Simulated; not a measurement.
# InSe: F on a Se site

Aim: put F on a Se site into a supercell of InSe, relax it, and see where its spin, its levels and any extra charge sit.

Program: an electronic-structure code. Level of theory: DFT PBE, scalar-relativistic, plane waves, PAW. These are calculated values, not measurements.

**1. The structure to begin with**

It takes space group C2/m (No. 12, monoclinic). The conventional cell has a = 11.736 Å, b = 4.110 Å, c = 4.610 Å, α = 90.00°, β = 110.30°, γ = 90.00°. In (site symmetry m) has 3 Se at 2.58 to 2.78 Å and 1 In at 2.74 Å as nearest neighbours. Around Se (site symmetry m) lie 3 In at 2.58 to 2.78 Å.

As a file:

```
CELL_PARAMETERS angstrom
3.19883 8.22000 -8.64730
-3.19883 8.22000 8.64730
10.13639 -8.22000 4.32365
ATOMIC_POSITIONS crystal
In 0.66175 0.72225 0.88400
In 0.41175 0.97225 0.88400
In 0.16175 0.97225 0.38400
In 0.66175 0.22225 0.88400
In 0.41175 0.47225 0.88400
In 0.16175 0.72225 0.88400
In 0.91175 0.97225 0.88400
In 0.16175 0.47225 0.38400
In 0.91175 0.72225 0.38400
In 0.66175 0.97225 0.38400
In 0.16175 0.22225 0.88400
In 0.91175 0.47225 0.88400
In 0.91175 0.22225 0.38400
In 0.66175 0.47225 0.38400
In 0.41175 0.72225 0.38400
In 0.41175 0.22225 0.38400
In 0.83825 0.77775 0.11600
In 0.58825 0.02775 0.11600
In 0.33825 0.02775 0.61600
In 0.83825 0.27775 0.11600
In 0.58825 0.52775 0.11600
In 0.33825 0.77775 0.11600
In 0.08825 0.02775 0.11600
In 0.33825 0.52775 0.61600
In 0.08825 0.77775 0.61600
In 0.83825 0.02775 0.61600
In 0.33825 0.27775 0.11600
In 0.08825 0.52775 0.11600
In 0.08825 0.27775 0.61600
In 0.83825 0.52775 0.61600
In 0.58825 0.77775 0.61600
In 0.58825 0.27775 0.61600
Se 0.33450 0.82550 0.66000
Se 0.08450 0.07550 0.66000
Se 0.83450 0.07550 0.16000
Se 0.33450 0.32550 0.66000
Se 0.08450 0.57550 0.66000
Se 0.83450 0.82550 0.66000
Se 0.58450 0.07550 0.66000
Se 0.83450 0.57550 0.16000
Se 0.58450 0.82550 0.16000
Se 0.33450 0.07550 0.16000
Se 0.83450 0.32550 0.66000
Se 0.58450 0.57550 0.66000
Se 0.58450 0.32550 0.16000
Se 0.33450 0.57550 0.16000
Se 0.08450 0.82550 0.16000
Se 0.08450 0.32550 0.16000
Se 0.16550 0.67450 0.34000
Se 0.91550 0.92450 0.34000
Se 0.66550 0.92450 0.84000
Se 0.16550 0.17450 0.34000
Se 0.91550 0.42450 0.34000
Se 0.66550 0.67450 0.34000
Se 0.41550 0.92450 0.34000
Se 0.66550 0.42450 0.84000
Se 0.41550 0.67450 0.84000
Se 0.16550 0.92450 0.84000
Se 0.66550 0.17450 0.34000
Se 0.41550 0.42450 0.34000
Se 0.41550 0.17450 0.84000
Se 0.16550 0.42450 0.84000
Se 0.91550 0.67450 0.84000
Se 0.91550 0.17450 0.84000
```

The runs take a perfect supercell of 64 atoms; the defect goes to fractional position (0.335, 0.826, 0.660).

**2. The perfect supercell**

Input file input.yaml:

```yaml
crystal:
  lattice:
    - [3.19883, 8.22, -8.647305]
    - [-3.19883, 8.22, 8.647305]
    - [10.136391, -8.22, 4.323652]
  atoms:
    - { symbol: In, position: [0.66175, 0.72225, 0.884] }
    - { symbol: In, position: [0.41175, 0.97225, 0.884] }
    - { symbol: In, position: [0.16175, 0.97225, 0.384] }
    - { symbol: In, position: [0.66175, 0.22225, 0.884] }
    - { symbol: In, position: [0.41175, 0.47225, 0.884] }
    - { symbol: In, position: [0.16175, 0.72225, 0.884] }
    - { symbol: In, position: [0.91175, 0.97225, 0.884] }
    - { symbol: In, position: [0.16175, 0.47225, 0.384] }
    - { symbol: In, position: [0.91175, 0.72225, 0.384] }
    - { symbol: In, position: [0.66175, 0.97225, 0.384] }
    - { symbol: In, position: [0.16175, 0.22225, 0.884] }
    - { symbol: In, position: [0.91175, 0.47225, 0.884] }
    - { symbol: In, position: [0.91175, 0.22225, 0.384] }
    - { symbol: In, position: [0.66175, 0.47225, 0.384] }
    - { symbol: In, position: [0.41175, 0.72225, 0.384] }
    - { symbol: In, position: [0.41175, 0.22225, 0.384] }
    - { symbol: In, position: [0.83825, 0.77775, 0.116] }
    - { symbol: In, position: [0.58825, 0.02775, 0.116] }
    - { symbol: In, position: [0.33825, 0.02775, 0.616] }
    - { symbol: In, position: [0.83825, 0.27775, 0.116] }
    - { symbol: In, position: [0.58825, 0.52775, 0.116] }
    - { symbol: In, position: [0.33825, 0.77775, 0.116] }
    - { symbol: In, position: [0.08825, 0.02775, 0.116] }
    - { symbol: In, position: [0.33825, 0.52775, 0.616] }
    - { symbol: In, position: [0.08825, 0.77775, 0.616] }
    - { symbol: In, position: [0.83825, 0.02775, 0.616] }
    - { symbol: In, position: [0.33825, 0.27775, 0.116] }
    - { symbol: In, position: [0.08825, 0.52775, 0.116] }
    - { symbol: In, position: [0.08825, 0.27775, 0.616] }
    - { symbol: In, position: [0.83825, 0.52775, 0.616] }
    - { symbol: In, position: [0.58825, 0.77775, 0.616] }
    - { symbol: In, position: [0.58825, 0.27775, 0.616] }
    - { symbol: Se, position: [0.3345, 0.8255, 0.66] }
    - { symbol: Se, position: [0.0845, 0.0755, 0.66] }
    - { symbol: Se, position: [0.8345, 0.0755, 0.16] }
    - { symbol: Se, position: [0.3345, 0.3255, 0.66] }
    - { symbol: Se, position: [0.0845, 0.5755, 0.66] }
    - { symbol: Se, position: [0.8345, 0.8255, 0.66] }
    - { symbol: Se, position: [0.5845, 0.0755, 0.66] }
    - { symbol: Se, position: [0.8345, 0.5755, 0.16] }
    - { symbol: Se, position: [0.5845, 0.8255, 0.16] }
    - { symbol: Se, position: [0.3345, 0.0755, 0.16] }
    - { symbol: Se, position: [0.8345, 0.3255, 0.66] }
    - { symbol: Se, position: [0.5845, 0.5755, 0.66] }
    - { symbol: Se, position: [0.5845, 0.3255, 0.16] }
    - { symbol: Se, position: [0.3345, 0.5755, 0.16] }
    - { symbol: Se, position: [0.0845, 0.8255, 0.16] }
    - { symbol: Se, position: [0.0845, 0.3255, 0.16] }
    - { symbol: Se, position: [0.1655, 0.6745, 0.34] }
    - { symbol: Se, position: [0.9155, 0.9245, 0.34] }
    - { symbol: Se, position: [0.6655, 0.9245, 0.84] }
    - { symbol: Se, position: [0.1655, 0.1745, 0.34] }
    - { symbol: Se, position: [0.9155, 0.4245, 0.34] }
    - { symbol: Se, position: [0.6655, 0.6745, 0.34] }
    - { symbol: Se, position: [0.4155, 0.9245, 0.34] }
    - { symbol: Se, position: [0.6655, 0.4245, 0.84] }
    - { symbol: Se, position: [0.4155, 0.6745, 0.84] }
    - { symbol: Se, position: [0.1655, 0.9245, 0.84] }
    - { symbol: Se, position: [0.6655, 0.1745, 0.34] }
    - { symbol: Se, position: [0.4155, 0.4245, 0.34] }
    - { symbol: Se, position: [0.4155, 0.1745, 0.84] }
    - { symbol: Se, position: [0.1655, 0.4245, 0.84] }
    - { symbol: Se, position: [0.9155, 0.6745, 0.84] }
    - { symbol: Se, position: [0.9155, 0.1745, 0.84] }
basis:
  ecutwfc: 420
  fft_grid_basis: typed
kpoints:
  mp_grid: { grid: [1, 1, 1] }
hamiltonian:
  xc: pbe
  pseudopotentials: { kind: paw }
scf:
  occupations: { method: gaussian, width: 0.05 }
output:
  forces: true
  stress: false
  eigenvalues: true
  bader: false
  write_density: true
  volumetric_format: npy
```

Launch:

```console
dft run input.yaml --threads 8 --pin off --max-ram 16384MiB --backend cpu --events-out ev --progress --plain --runs-dir out
```

Standard output, shortened:

```text
Warning: RAYON_NUM_THREADS=8 ignored (pool sized by the plan → 8); use --threads N
[...]
Pseudopotentials: kind: paw
Pseudopotential: In, paw, valence charge 13, recommended cutoff 420 eV (normal), In.paw
Pseudopotential: Se, paw, valence charge 16, recommended cutoff 420 eV (normal), Se.paw
Functional definition: PBE
[...]
Crystal: 64 atoms, lattice volume = 1668.382 Å³
Basis set: ecut = 420 eV, 32573 PW (Γ), exchange–correlation on 180×180×192 points (8 copies of the dense FFT grid, shifted against one another)
Bands: 557, of which v1, the nominal top of the filled ones, is band 464 counted from 1 (463 counted from 0)
Symmetry: 64 space group operations
[...]
SCF iter   8: F=-354170.083579 eV  HF=-354170.083579 eV  |F-HF|=5.59e-9  |Δ(HF+E_count)|=   2.41e-8  Δρ=8.14e-7  dr2=1.29e-8  ethr=1.08e-11  ⟨swp⟩=9.0  Hψ=2577  notcnv=0
[...]
SCF converged after 8 iterations
Free energy (F): -354170.083579 eV
[...]
E sigma→0 (E₀):  -354170.083579 eV
Fermi energy:    8.828120 eV
[...]
--- Forces (eV/Å), atoms counted from 1 ---
  atom   1  In    -0.17152209    -0.00000000     0.49223043
  atom   2  In    -0.17152209    -0.00000000     0.49223043
  atom   3  In    -0.17152209    -0.00000000     0.49223043
  atom   4  In    -0.17152209    -0.00000000     0.49223043
  atom   5  In    -0.17152209    -0.00000000     0.49223043
  atom   6  In    -0.17152209    -0.00000000     0.49223043
  atom   7  In    -0.17152209    -0.00000000     0.49223043
  atom   8  In    -0.17152209    -0.00000000     0.49223043
[...]
--- Band table (eV) ---
[...]
```

Wall time 23 s (8 threads of Arm Neoverse N1, shared host); peak memory 2.7 GiB.

**3. Relaxing the defect cell**


input.yaml: that of step 2 with these lines changed.

```diff
@@ -7,3 +7,3 @@
     - { symbol: In, position: [0.66175, 0.72225, 0.884] }
-    - { symbol: In, position: [0.41175, 0.97225, 0.884] }
+    - { symbol: In, position: [0.4086431655, 0.9739237274, 0.8874077845], spin: 0.5 }
     - { symbol: In, position: [0.16175, 0.97225, 0.384] }
@@ -24,3 +24,3 @@
     - { symbol: In, position: [0.58825, 0.02775, 0.116] }
-    - { symbol: In, position: [0.33825, 0.02775, 0.616] }
+    - { symbol: In, position: [0.3347867277, 0.0263460803, 0.6127630387], spin: 0.5 }
     - { symbol: In, position: [0.83825, 0.27775, 0.116] }
@@ -30,3 +30,3 @@
     - { symbol: In, position: [0.33825, 0.52775, 0.616] }
-    - { symbol: In, position: [0.08825, 0.77775, 0.616] }
+    - { symbol: In, position: [0.0878749012, 0.782752044, 0.6150788517], spin: 0.5 }
     - { symbol: In, position: [0.83825, 0.02775, 0.616] }
@@ -38,3 +38,3 @@
     - { symbol: In, position: [0.58825, 0.27775, 0.616] }
-    - { symbol: Se, position: [0.3345, 0.8255, 0.66] }
+    - { symbol: F, position: [0.3322090997, 0.8245664254, 0.6548699744], spin: 0.5 }
     - { symbol: Se, position: [0.0845, 0.0755, 0.66] }
@@ -70,2 +70,4 @@
     - { symbol: Se, position: [0.9155, 0.1745, 0.84] }
+magnetization:
+  spin_polarized: true
 basis:
@@ -83,5 +85,10 @@
   stress: false
-  eigenvalues: true
+  eigenvalues: false
   bader: false
-  write_density: true
+  write_density: false
   volumetric_format: npy
+  populations: true
+relax:
+  adjacent_minimum: "off"
+  max_steps: 30
+  f_tol: 0.05
```

Launch:

```console
dft run input.yaml --threads 8 --pin off --max-ram 16384MiB --backend cpu --events-out ev --progress --plain --runs-dir out
```

Standard output:

```text
settings of this run that can trade accuracy for cost: output.eigenvalues: false. Do not mix this run's numbers with those of runs without the same settings; the input reference describes each key
Warning: RAYON_NUM_THREADS=8 ignored (pool sized by the plan → 8); use --threads N
Engine: dft, aarch64-unknown-linux-gnu
Pseudopotentials: kind: paw
Pseudopotential: In, paw, valence charge 13, recommended cutoff 420 eV (normal), In.paw
Pseudopotential: F, paw, valence charge 7, recommended cutoff 420 eV (normal), F.paw
Pseudopotential: Se, paw, valence charge 16, recommended cutoff 420 eV (normal), Se.paw
Functional definition: PBE
  parameter kappa = 0.804
  parameter beta = 0.06672455060314922
  exchange = pbe_x(kappa = kappa, mu = beta*pi^2/3)
  correlation = pbe_c(beta = beta)
Crystal: 64 atoms, lattice volume = 1668.382 Å³
Basis set: ecut = 420 eV, 32573 PW (Γ), exchange–correlation on 180×180×192 points (8 copies of the dense FFT grid, shifted against one another)
Bands: 553, of which v1, the nominal top of the filled ones, is band 460 counted from 1 (459 counted from 0)
Symmetry: 1 space group operations
Space group: P1 (ITA 1), of the structure as read, at distance tolerance 1.2e-4 Å
Magnetic group: BNS 1.1 (UNI 1), of the structure as read, at distance tolerance 1.2e-4 Å
k-points: 1
Non-local potential: In, projectors of the file, l = 0: 2, l = 1: 2, l = 2: 2, l = 3: 2
Non-local potential: F, projectors of the file, l = 0: 2, l = 1: 2, l = 2: 1
Non-local potential: Se, projectors of the file, l = 0: 2, l = 1: 2, l = 2: 3, l = 3: 1
PAW form: soft (Blöchl's): semilocal exchange-correlation on the pseudo side does not see the compensation charge
PAW one-centre angular grid: In, 590 points (default); XC on 64 Gauss nodes
PAW one-centre angular grid: F, 110 points (default); XC on 64 Gauss nodes
PAW one-centre angular grid: Se, 590 points (default); XC on 64 Gauss nodes
Initial density: superposition of atomic densities (chi_scale 0.1, normalization cell, long waves kept (reshape's long-wave potential 0.74 eV rms))
Starting moments: Σ|m| = 2 μB on 4 of 64 sites
Initial wavefunctions: pseudopotential atomic-orbital guess
Functional: x = pbe(κ = 0.804, μ = 0.2195149727645171), c = pbe(β = 0.06672455060314922)
SCF iter   1: F=—  HF=-349560.810945 eV  |F-HF|=—  |Δ(HF+E_count)|=         —  Δρ=6.31e-2 (↑6.31e-2 ↓5.43e-2)  dr2=4.87e2  dr2_m=7.58e-1  M=0.212 μB ∫|m|=0.265 μB  β_m=0.30  ethr=3.10e-3  ⟨swp⟩=6.0  Hψ=4328  notcnv=0  defer=16
preconditioner: auto → Kerker (q_TF=auto, 2.470 Å⁻¹)  [metal: Δε(μ)=0.046 eV  Ē_g=14.045 eV  σ=0.050 eV  W_gap=0.48  n_scr=432 (ndim 8)  ℏωp=22.4 eV  f_vac=0.001  D(μ)=75.79/eV (n_scr^D=680)]
spin=Collinear: Kerker preconditioning applied to the charge; magnetization (m = ρ↑ − ρ↓) channel mixes plain (no charge-response kernel on spin).
SCF iter   2: F=—  HF=-349514.895338 eV  |F-HF|=—  |Δ(HF+E_count)|=    4.59e1  Δρ=2.02e-2 (↑1.72e-2 ↓2.02e-2)  dr2=3.27e1  dr2_m=3.21e-1  M=0.105 μB ∫|m|=0.239 μB  β_m=0.30  ethr=3.10e-3  ⟨swp⟩=4.0  Hψ=2755  notcnv=0  defer=165
SCF iter   3: F=—  HF=-349512.345442 eV  |F-HF|=—  |Δ(HF+E_count)|=    2.55e0  Δρ=1.12e-2 (↑1.05e-2 ↓1.12e-2)  dr2=2.22e1  dr2_m=1.53e-1  M=0.122 μB ∫|m|=0.239 μB  β_m=0.30  ethr=3.10e-3  ⟨swp⟩=2.0  Hψ=1897  notcnv=0  defer=170
SCF iter   4: F=—  HF=-349509.885867 eV  |F-HF|=—  |Δ(HF+E_count)|=    2.46e0  Δρ=1.26e-2 (↑1.26e-2 ↓1.09e-2)  dr2=1.87e1  dr2_m=6.67e-2  M=0.185 μB ∫|m|=0.317 μB  β_m=0.30  ethr=2.42e-3  ⟨swp⟩=3.0  Hψ=1742  notcnv=0  defer=170
SCF iter   5: F=—  HF=-349508.423616 eV  |F-HF|=—  |Δ(HF+E_count)|=    1.46e0  Δρ=3.91e-3 (↑3.91e-3 ↓3.07e-3)  dr2=4.57e0  dr2_m=5.12e-2  M=0.110 μB ∫|m|=0.186 μB  β_m=0.30  ethr=2.04e-3  ⟨swp⟩=4.5  Hψ=1802  notcnv=0  defer=170
SCF iter   6: F=—  HF=-349508.428609 eV  |F-HF|=—  |Δ(HF+E_count)|=   4.99e-3  Δρ=5.21e-3 (↑5.21e-3 ↓3.76e-3)  dr2=5.00e0  dr2_m=2.62e-2  M=0.097 μB ∫|m|=0.158 μB  β_m=0.30  ethr=4.97e-4  ⟨swp⟩=2.0  Hψ=1898  notcnv=0  defer=170
Mixer restart at iter 6: flushing history
[... 154 lines left out ...]
    - { symbol: Se, position: [0.5896313926619472, 0.8225347364440843, 0.1639104012634417] }
    - { symbol: Se, position: [0.33803589780271603, 0.07341055545174614, 0.1616883927866124] }
    - { symbol: Se, position: [0.841255301531804, 0.3244304512684036, 0.665665296374191] }
    - { symbol: Se, position: [0.594241163982121, 0.5700670962820349, 0.6642614341827959] }
    - { symbol: Se, position: [0.5883445333817584, 0.3236754656703397, 0.16167311821650326] }
    - { symbol: Se, position: [0.33974540986737417, 0.5747019433330047, 0.16591614455226703] }
    - { symbol: Se, position: [0.0888270942621712, 0.8241577788344548, 0.1629221470282185] }
    - { symbol: Se, position: [0.0912020563793236, 0.32614659681428415, 0.16594640087641285] }
    - { symbol: Se, position: [0.1658010077448139, 0.6787235229733014, 0.34457977752495583] }
    - { symbol: Se, position: [0.9093890757146079, 0.925283428480958, 0.33459337433225766] }
    - { symbol: Se, position: [0.6492960747347157, 0.919187699035575, 0.8295572026377727] }
    - { symbol: Se, position: [0.16291692409053465, 0.17563602260593789, 0.3380760938555545] }
    - { symbol: Se, position: [0.9116454984940466, 0.425778003084255, 0.3368915950728436] }
    - { symbol: Se, position: [0.6624745977591994, 0.6751913218635184, 0.33804474176872007] }
    - { symbol: Se, position: [0.4110800073771901, 0.9251849242168849, 0.3368457039988304] }
    - { symbol: Se, position: [0.6606140134981762, 0.42312200696098756, 0.8358550121950522] }
    - { symbol: Se, position: [0.41039763852135946, 0.6803055901005022, 0.8295447885524965] }
    - { symbol: Se, position: [0.17433008591215904, 0.9276522468446925, 0.8427908487474381] }
    - { symbol: Se, position: [0.6627908588386389, 0.17539744649106562, 0.33824838520992706] }
    - { symbol: Se, position: [0.4124987140111536, 0.4241377334151093, 0.33658570163118096] }
    - { symbol: Se, position: [0.4151606509188616, 0.16847880699008463, 0.8428723054226372] }
    - { symbol: Se, position: [0.15951940731068134, 0.42734580971738995, 0.8341309207050005] }
    - { symbol: Se, position: [0.9126799865245481, 0.6752120487945844, 0.835810406763208] }
    - { symbol: Se, position: [0.9068313759461819, 0.17466171507139885, 0.8341281083944434] }
--- Löwdin populations: 64 sites ---
  site symbol       q [e]    m [muB]
     0     In     12.7554     0.0000
     1     In     12.6911     0.0002
     2     In     12.7507     0.0000
     3     In     12.7559     0.0000
     4     In     12.7429     0.0000
     5     In     12.7560     0.0000
     6     In     12.7428     0.0000
     7     In     12.7474     0.0000
     8     In     12.7508     0.0000
     9     In     12.7518     0.0000
    10     In     12.7545     0.0000
    11     In     12.7545     0.0000
    12     In     12.7518     0.0000
    13     In     12.7620     0.0000
    14     In     12.7474     0.0000
    15     In     12.7620     0.0000
    16     In     12.7541     0.0000
    17     In     12.7699     0.0001
    18     In     12.6023     0.0000
    19     In     12.7573     0.0000
    20     In     12.7555     0.0000
    21     In     12.7573     0.0000
    22     In     12.7555     0.0000
    23     In     12.7467     0.0000
    24     In     12.6022     0.0000
    25     In     12.7545     0.0000
    26     In     12.7488     0.0000
    27     In     12.7483     0.0000
    28     In     12.7546     0.0000
    29     In     12.7620     0.0000
    30     In     12.7466     0.0000
    31     In     12.7620     0.0000
    32      F      7.4866     0.0000
    33     Se     16.2037     0.0000
    34     Se     16.2048     0.0000
    35     Se     16.2047     0.0000
    36     Se     16.2019     0.0000
    37     Se     16.2046     0.0000
    38     Se     16.2020     0.0000
    39     Se     16.1969     0.0000
    40     Se     16.2048     0.0000
    41     Se     16.1988     0.0000
    42     Se     16.1955     0.0000
    43     Se     16.1919     0.0000
    44     Se     16.1987     0.0000
    45     Se     16.2037     0.0000
    46     Se     16.1969     0.0000
    47     Se     16.2037     0.0000
    48     Se     16.2078     0.0000
    49     Se     16.1946     0.0000
    50     Se     16.1944     0.0000
    51     Se     16.1970     0.0000
    52     Se     16.2025     0.0000
    53     Se     16.1969     0.0000
    54     Se     16.2025     0.0000
    55     Se     16.2011     0.0000
    56     Se     16.1944     0.0000
    57     Se     16.1965     0.0000
    58     Se     16.2016     0.0000
    59     Se     16.2047     0.0000
    60     Se     16.1965     0.0000
    61     Se     16.1993     0.0000
    62     Se     16.2011     0.0000
    63     Se     16.1994     0.0000
  spilling = 0.001693 (of n_electrons = 919.000000)
settings of this run that can trade accuracy for cost: output.eigenvalues: false. Do not mix this run's numbers with those of runs without the same settings; the input reference describes each key
```

It took 6.1 min on 8 threads of Arm Neoverse N1, shared host; peak memory 4.6 GiB.

```csv
step,energy from step 1 (eV),largest force component (eV/Å)
1,0.000,1.162
2,-1.247,0.921
3,-1.670,0.498
4,-1.974,0.175
5,-2.084,0.130
6,-2.090,0.080
7,-2.101,0.028
```

(Continued in part 2 of 3.)
